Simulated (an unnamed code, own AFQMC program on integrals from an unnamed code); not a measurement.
# NbCNH6O2 (singlet): quantum Monte Carlo beside coupled cluster as a fragment species, def2-SVP, part 2 of 2

unnamed code, Gaussian basis, and an in-house AFQMC program on its integrals; all values are calculated; def2-SVP, frozen cores.

### 10 B2PLYP (unrestricted)

in.yaml reads:

```yaml
crystal:
  periodic: [false, false, false]
  atoms:
    - {symbol: C, position_ang: [-0.380460, -2.054578, 1.769393]}
    - {symbol: O, position_ang: [-0.390849, -0.977357, 0.894119]}
    - {symbol: Nb, position_ang: [-0.254528, 0.612830, -0.033832]}
    - {symbol: N, position_ang: [-1.028080, 0.575295, -1.819007]}
    - {symbol: O, position_ang: [0.494623, 2.239401, 0.456927]}
    - {symbol: H, position_ang: [0.645389, -2.439232, 1.895079]}
    - {symbol: H, position_ang: [-1.012959, -2.868602, 1.377582]}
    - {symbol: H, position_ang: [-0.769009, -1.756693, 2.757517]}
    - {symbol: H, position_ang: [-1.040478, 1.366171, -2.459772]}
    - {symbol: H, position_ang: [-1.479285, -0.223804, -2.258384]}
    - {symbol: H, position_ang: [0.936836, 2.916267, 0.969576]}
basis:
  gaussian: {orbitals: def2-SVP}
magnetization: {spin_polarized: true, initial_magnetization: 0}
hamiltonian: {xc: {name: B2PLYP}}
correlation: {electrons: outside_noble_gas}
```

Run with:

```sh
$ dft run in.yaml --threads 1 --pin off --events-out ev --progress --plain --max-ram 5632MiB --backend cpu
```

Output:

```text
Functional definition: B2PLYP
  name "B2PLYP"
  cite "Grimme, J. Chem. Phys. 124, 034108 (2006) doi:10.1063/1.2148954"
  cite "Becke, Phys. Rev. A 38, 3098 (1988) doi:10.1103/PhysRevA.38.3098"
  cite "Lee, Yang & Parr, Phys. Rev. B 37, 785 (1988) doi:10.1103/PhysRevB.37.785"
  parameter a = 0.53
  parameter c = 0.27
  exchange = (1 - a)*b88_x + a*exact_x
  correlation = (1 - c)*lyp_c + c*(mp2_os + mp2_ss)
1184 factors; integrals over basis functions are off by at most 1.2e-3 eV
mean field evaluation 1: about -8237.6823 eV, gradient 5.0e1 eV
mean field evaluation 2: about -8237.7726 eV, gradient 5.0e1 eV
mean field evaluation 4: about -8246.6611 eV, gradient 1.0e1 eV
mean field evaluation 8: about -8247.3133 eV, gradient 8.4e-1 eV
mean field evaluation 16: about -8247.3201 eV, gradient 2.3e-3 eV
mean field evaluation 32: about -8247.3181 eV, gradient 4.2e-1 eV
mean field evaluation 64: about -8247.3002 eV, gradient 2.8e-1 eV
mean field evaluation 96: about -8246.2478 eV, gradient 4.9e0 eV
mean field -8247.32129126 eV, -303.0834672187 hartree, gradient 2.3e-6 eV, S^2 0.073794; 7 other end points of the search recorded, 0 dependent functions left out
8 core orbitals not correlated: weight in the atoms' cores, before any rotation towards them, 0.977 or more for the frozen orbitals, at most 0.012 for the correlated occupied ones
reference -8247.32149263 eV, -303.0834746188 hartree; 16, 16 occupied and 93, 93 virtual orbitals, 1184 factors
second order -28.18541963 eV of doubles, -0.00000000 eV of singles
Total energy: -8254.93155593 eV, -303.3631392868 hartree
```

Run time: 44 s. Hardware: 1 thread of AMD EPYC 7R13 (Zen 3), shared host; peak memory 4.5 GiB.

From the report: ⟨S²⟩ of the determinant 0.074 (pure singlet: 0.00).

### 11 Phaseless AFQMC, CISD trial on RHF

It reads the integrals that the CCSD(T) run on this determinant wrote.

Run with:

```sh
$ afqmc ham --method phaseless --trial cisd --walkers 2000 --populations 20 --least-time 60 --time-step 0.005 --steps-per-block 50 --equilibration-blocks 40 --max-blocks 4000 --target-error 0.00034 --factor-cut 1e-05 --seed 1251 --release-times 0.24,0.48,0.8,1.2 --release-step 0.04 --release-every 5 --taylor-order 6
```

Output:

```text
orbitals 109  electrons 16 16  factors 949 of 1184
reference energy -301.78717427 Eh
CCSD correlation -0.85695682 Eh in 17 cycles, weight of the determinant in the CISD state 0.7331
energy of the start -302.644131 Eh
 block  time / (1/Eh)  mean weight  energy / Eh
     1     0.250  0.9998  -302.607645
     2     0.500  1.0009  -302.626386
     3     0.750  0.9989  -302.641149
     4     1.000  0.9994  -302.650974
     5     1.250  1.0008  -302.663101
     6     1.500  1.0005  -302.662616
     7     1.750  0.9991  -302.664164
     8     2.000  1.0003  -302.669442
     9     2.250  0.9998  -302.668735
    10     2.500  0.9999  -302.673260
    13     3.250  1.0000  -302.672421
    17     4.250  0.9995  -302.676428
    21     5.250  0.9999  -302.672211
    25     6.250  0.9994  -302.678412
    29     7.250  0.9997  -302.670248
    33     8.250  0.9999  -302.674315
    37     9.250  0.9996  -302.674093
    41    10.250  1.0004  -302.678267
    45    11.250  0.9992  -302.678414
    49    12.250  0.9999  -302.677530
    53    13.250  1.0001  -302.684322
    57    14.250  1.0003  -302.682868
    61    15.250  0.9998  -302.676629
    65    16.250  0.9993  -302.678385
    69    17.250  0.9993  -302.672507
    73    18.250  1.0003  -302.676490
    77    19.250  0.9999  -302.680187
    81    20.250  0.9999  -302.685377
    85    21.250  1.0006  -302.682109
    89    22.250  0.9999  -302.677731
    93    23.250  1.0003  -302.680286
    97    24.250  0.9996  -302.672527
   101    25.250  0.9991  -302.678657
   105    26.250  1.0003  -302.676932
   109    27.250  1.0006  -302.673690
   113    28.250  1.0001  -302.677623
   117    29.250  0.9995  -302.679366
   121    30.250  1.0006  -302.675559
   125    31.250  1.0000  -302.669577
   129    32.250  1.0001  -302.678552
   133    33.250  0.9993  -302.673599
   137    34.250  0.9998  -302.680899
   141    35.250  0.9996  -302.672564
   145    36.250  1.0006  -302.683037
   149    37.250  1.0002  -302.682326
   153    38.250  0.9997  -302.681909
   157    39.250  0.9998  -302.681154
   161    40.250  1.0001  -302.676242
   165    41.250  1.0004  -302.675706
   169    42.250  0.9997  -302.683649
   173    43.250  1.0008  -302.674361
   177    44.250  1.0001  -302.680731
   181    45.250  1.0010  -302.675821
   185    46.250  1.0009  -302.683431
   189    47.250  0.9993  -302.687973
   193    48.250  0.9999  -302.681093
error from the spread of 20 populations
released: time / (1/Eh)  energy / Eh  error  mean overlap
  0.24  -302.679600  0.000786  0.9873
  0.48  -302.679188  0.000719  0.9793
  0.80  -302.680029  0.001036  0.9702
  1.20  -302.680691  0.001449  0.9665
energy -302.678377 +/- 0.000589 Eh
```

Energy -8236.2982 ± 0.0160 eV. Caveats: constraint bias not in the error; error above the target.

### 12 UHF

in.yaml, as its differences from that of step 10:

```diff
@@ -17,3 +17,3 @@
 magnetization: {spin_polarized: true, initial_magnetization: 0}
-hamiltonian: {xc: {name: B2PLYP}}
-correlation: {electrons: outside_noble_gas}
+hamiltonian: {xc: hf}
+output: {orbitals: {seedname: orbitals}}
```

Run with:

```sh
$ dft run in.yaml --threads 1 --pin off --events-out ev --progress --plain --max-ram 16896MiB --backend cuda --devices 0, --max-vram 18GiB
```

Output:

```text
Functional definition: HF
  name "HF"
  cite "Fock, Z. Phys. 61, 126 (1930) doi:10.1007/BF01340294"
  parent pbe
  exchange = exact_x
  correlation = 0
1184 factors; integrals over basis functions are off by at most 1.2e-3 eV
mean field evaluation 1: about -8204.2397 eV, gradient 3.9e1 eV
mean field evaluation 2: about -8204.3885 eV, gradient 4.0e1 eV
mean field evaluation 4: about -8211.6806 eV, gradient 3.9e0 eV
mean field evaluation 8: about -8212.0443 eV, gradient 4.2e-1 eV
mean field evaluation 16: about -8212.0873 eV, gradient 5.0e-1 eV
mean field evaluation 32: about -8212.1275 eV, gradient 1.5e-5 eV
mean field evaluation 64: about -8211.9616 eV, gradient 9.8e-1 eV
mean field evaluation 96: about -8212.0805 eV, gradient 9.1e-2 eV
mean field evaluation 128: about -8212.0734 eV, gradient 2.8e-1 eV
mean field evaluation 160: about -8212.0835 eV, gradient 2.6e-1 eV
mean field evaluation 192: about -8204.2000 eV, gradient 1.6e1 eV
mean field evaluation 224: about -8211.6717 eV, gradient 1.0e0 eV
mean field evaluation 256: about -8211.5785 eV, gradient 1.6e0 eV
mean field evaluation 288: about -8212.0474 eV, gradient 3.2e-3 eV
mean field -8212.12751339 eV, -301.7901197371 hartree, gradient 3.6e-6 eV, S^2 0.499206; 4 other end points of the search recorded, 0 dependent functions left out
reference -8212.12751339 eV, -301.7901197371 hartree; 24, 24 occupied and 93, 93 virtual orbitals, 1184 factors
Total energy: -8212.12751339 eV, -301.7901197371 hartree
```

It took 11 s on 1 × NVIDIA H100 80GB HBM3 with 1 thread of AMD EPYC 7R13 (Zen 3), shared host; peak host memory 4.5 GiB.

From the report: ⟨S²⟩ of the determinant 0.499 (pure singlet: 0.00).

### 13 CCSD(T) on UHF

in.yaml, as its differences from that of step 12:

```diff
@@ -17,3 +17,2 @@
 magnetization: {spin_polarized: true, initial_magnetization: 0}
-hamiltonian: {xc: hf}
-output: {orbitals: {seedname: orbitals}}
+correlation: {method: ccsd_t, electrons: outside_noble_gas, hamiltonian_folder: ham}
```

Same command.

Output:

```text
Functional definition: HF
  name "HF"
  cite "Fock, Z. Phys. 61, 126 (1930) doi:10.1007/BF01340294"
  parent pbe
  exchange = exact_x
  correlation = 0
1184 factors; integrals over basis functions are off by at most 1.2e-3 eV
mean field evaluation 1: about -8204.2397 eV, gradient 3.9e1 eV
mean field evaluation 2: about -8204.3885 eV, gradient 4.0e1 eV
mean field evaluation 4: about -8211.6806 eV, gradient 3.9e0 eV
mean field evaluation 8: about -8212.0443 eV, gradient 4.2e-1 eV
mean field evaluation 16: about -8212.0870 eV, gradient 5.0e-1 eV
mean field evaluation 32: about -8212.1275 eV, gradient 3.5e-5 eV
mean field evaluation 64: about -8212.0423 eV, gradient 7.7e-1 eV
mean field evaluation 96: about -8212.1136 eV, gradient 2.4e-1 eV
mean field evaluation 128: about -8212.1176 eV, gradient 2.6e-1 eV
mean field evaluation 160: about -8210.8214 eV, gradient 8.1e0 eV
mean field evaluation 192: about -8211.7465 eV, gradient 7.4e-1 eV
mean field evaluation 224: about -8211.6604 eV, gradient 2.2e-4 eV
mean field evaluation 256: about -8211.4299 eV, gradient 2.0e0 eV
mean field evaluation 288: about -8211.4201 eV, gradient 3.2e0 eV
mean field evaluation 320: about -8211.6387 eV, gradient 2.0e0 eV
mean field evaluation 352: about -8211.6596 eV, gradient 6.1e-1 eV
mean field evaluation 384: about -8212.1273 eV, gradient 6.1e-2 eV
mean field evaluation 416: about -8212.0474 eV, gradient 2.9e-6 eV
mean field -8212.12751339 eV, -301.7901197371 hartree, gradient 2.7e-6 eV, S^2 0.499205; 15 other end points of the search recorded, 0 dependent functions left out
determinant -8212.12751339 eV, -301.7901197371 hartree, with singles and doubles -8235.25568247 eV, -302.6400642741 hartree
determinant -8211.66043911 eV, -301.7729550739 hartree, with singles and doubles -8234.37234089 eV, -302.6076020695 hartree
determinant -8211.46759905 eV, -301.7658683324 hartree, with singles and doubles -8234.20081554 eV, -302.6012986292 hartree
determinant -8212.04736315 eV, -301.7871742700 hartree, with singles and doubles -8235.36203616 eV, -302.6439727000 hartree
8 core orbitals not correlated: weight in the atoms' cores, before any rotation towards them, 0.966 or more for the frozen orbitals, at most 0.021 for the correlated occupied ones
reference -8212.12751339 eV, -301.7901197371 hartree; 16, 16 occupied and 93, 93 virtual orbitals, 1184 factors
second order -22.11469730 eV of doubles, -0.00000000 eV of singles
cycle   1  -23.14065049 eV  change   -1.2e-2 eV  update   1.3e-2
cycle   2  -23.14495072 eV  change   -4.3e-3 eV  update   1.2e-2
cycle   3  -23.16542670 eV  change   -2.0e-2 eV  update   1.1e-2
cycle   4  -23.17701750 eV  change   -1.2e-2 eV  update   5.8e-3
cycle   5  -23.19395133 eV  change   -1.7e-2 eV  update   2.4e-3
cycle   6  -23.19768762 eV  change   -3.7e-3 eV  update   9.3e-4
cycle   7  -23.19806043 eV  change   -3.7e-4 eV  update   3.6e-4
cycle   8  -23.19735917 eV  change    7.0e-4 eV  update   1.9e-4
cycle   9  -23.19704478 eV  change    3.1e-4 eV  update   8.9e-5
cycle  10  -23.19716202 eV  change   -1.2e-4 eV  update   4.7e-5
cycle  11  -23.19720013 eV  change   -3.8e-5 eV  update   3.0e-5
perturbative correction -0.80372934 eV, -0.0295365083 hartree
Total energy: -8236.12844286 eV, -302.6721376266 hartree
```

Run time: 21 s. Hardware: 1 × NVIDIA H100 80GB HBM3 with 1 thread of AMD EPYC 7R13 (Zen 3), shared host; peak host memory 4.5 GiB.

From the report: ⟨S²⟩ of the determinant 0.499 (pure singlet: 0.00); correlation -24.0009 eV; T1 0.053; largest double amplitude 0.04.

This run also writes the integrals to the folder ham.

### 14 Phaseless AFQMC, CISD trial on UHF

It reads the integrals that the CCSD(T) run on this determinant wrote.

Run with:

```sh
$ afqmc ham --method phaseless --trial cisd --walkers 2000 --populations 20 --least-time 60 --time-step 0.005 --steps-per-block 50 --equilibration-blocks 40 --max-blocks 4000 --target-error 0.00034 --factor-cut 1e-05 --start spin_pure --seed 1251 --release-times 0.24,0.48,0.8,1.2 --release-step 0.04 --release-every 5 --taylor-order 6
```

Output:

```text
orbitals 109  electrons 16 16  factors 948 of 1184
reference energy -301.79011974 Eh
CCSD correlation -0.85248114 Eh in 23 cycles, weight of the determinant in the CISD state 0.6613
energy of the start -302.496083 Eh
 block  time / (1/Eh)  mean weight  energy / Eh
     1     0.250  1.0013  -302.558605
     2     0.500  1.0006  -302.607682
     3     0.750  0.9996  -302.636570
     4     1.000  1.0004  -302.651831
     5     1.250  1.0004  -302.654531
     6     1.500  1.0003  -302.659037
     7     1.750  1.0005  -302.661791
     8     2.000  0.9996  -302.666557
     9     2.250  1.0002  -302.665936
    10     2.500  0.9999  -302.668971
    13     3.250  1.0007  -302.672547
    17     4.250  1.0001  -302.670291
    21     5.250  0.9999  -302.678933
    25     6.250  1.0000  -302.677972
    29     7.250  0.9998  -302.675007
    33     8.250  1.0000  -302.684962
    37     9.250  0.9998  -302.677661
    41    10.250  1.0004  -302.675454
    45    11.250  1.0001  -302.680534
    49    12.250  0.9997  -302.673585
    53    13.250  0.9993  -302.675983
    57    14.250  1.0004  -302.672542
    61    15.250  1.0005  -302.677319
    65    16.250  0.9988  -302.680912
    69    17.250  0.9999  -302.671881
    73    18.250  0.9996  -302.682390
    77    19.250  1.0003  -302.679183
    81    20.250  1.0000  -302.674217
    85    21.250  0.9999  -302.679648
    89    22.250  0.9998  -302.675520
    93    23.250  1.0000  -302.677813
    97    24.250  0.9998  -302.679820
   101    25.250  0.9997  -302.678677
   105    26.250  0.9997  -302.672103
   109    27.250  0.9996  -302.668300
   113    28.250  1.0004  -302.675355
   117    29.250  1.0001  -302.681626
   121    30.250  0.9996  -302.678091
   125    31.250  0.9995  -302.673056
   129    32.250  0.9990  -302.665568
   133    33.250  0.9996  -302.670130
   137    34.250  0.9984  -302.678966
   141    35.250  0.9997  -302.679162
   145    36.250  1.0004  -302.684344
   149    37.250  1.0001  -302.676455
   153    38.250  0.9999  -302.673964
   157    39.250  1.0018  -302.681771
   161    40.250  1.0000  -302.668930
error from the spread of 20 populations
released: time / (1/Eh)  energy / Eh  error  mean overlap
  0.24  -302.676767  0.000826  0.9953
  0.48  -302.677071  0.001449  0.9901
  0.80  -302.676366  0.001428  0.9873
  1.20  -302.674680  0.002215  0.9880
energy -302.675452 +/- 0.000518 Eh
```

Energy -8236.2186 ± 0.0141 eV. Caveats: constraint bias not in the error; error above the target.

### 15 All levels side by side

On the RHF determinant, counted from CCSD(T) (a yardstick, not exact):

| level | energy (eV) | from CCSD(T) (kcal/mol) | statistical error (kcal/mol) |
| --- | --- | --- | --- |
| HF | -8212.0474 | +556.35 |  |
| MP2 | -8234.4077 | +40.71 |  |
| CCSD | -8235.3663 | +18.60 |  |
| CCSD(T) | -8236.1729 | 0.00 |  |
| Phaseless AFQMC, CISD trial, step 0.005, 2000 walkers | -8236.2982 | -2.89 | 0.37 |

On the UHF determinant, counted from CCSD(T) (a yardstick, not exact):

| level | energy (eV) | from CCSD(T) (kcal/mol) | statistical error (kcal/mol) |
| --- | --- | --- | --- |
| HF | -8212.1275 | +553.47 |  |
| MP2 | -8234.2422 | +43.50 |  |
| CCSD | -8235.3247 | +18.53 |  |
| CCSD(T) | -8236.1284 | 0.00 |  |
| Phaseless AFQMC, CISD trial, step 0.005, 2000 walkers | -8236.2186 | -2.08 | 0.33 |

The functionals' totals stand on their own zeros and serve differences with other points: PBE -8259.273 eV; r2SCAN -8263.389 eV; PBE0 -8258.334 eV; B3LYP -8266.889 eV; wB97M-V -8261.049 eV; B2PLYP -8254.932 eV.

### 16 Results

This closing draws on all 2 parts.

| quantity | value |
| --- | --- |
| Phaseless AFQMC, CISD trial on RHF from CCSD(T) | -2.89 ± 0.37 kcal/mol |
| Phaseless AFQMC, CISD trial on UHF from CCSD(T) | -2.08 ± 0.33 kcal/mol |

**Reading.** On RHF the phaseless walk with the CISD trial lies -2.89 kcal/mol from CCSD(T), 8 times its error bar. On UHF the phaseless walk with the CISD trial lies -2.08 kcal/mol from CCSD(T), 6 times its error bar. Error bars are statistical and leave out the constraint, the time step and what remains of the start. Nb carries a core potential, and spin-orbit coupling is left out.
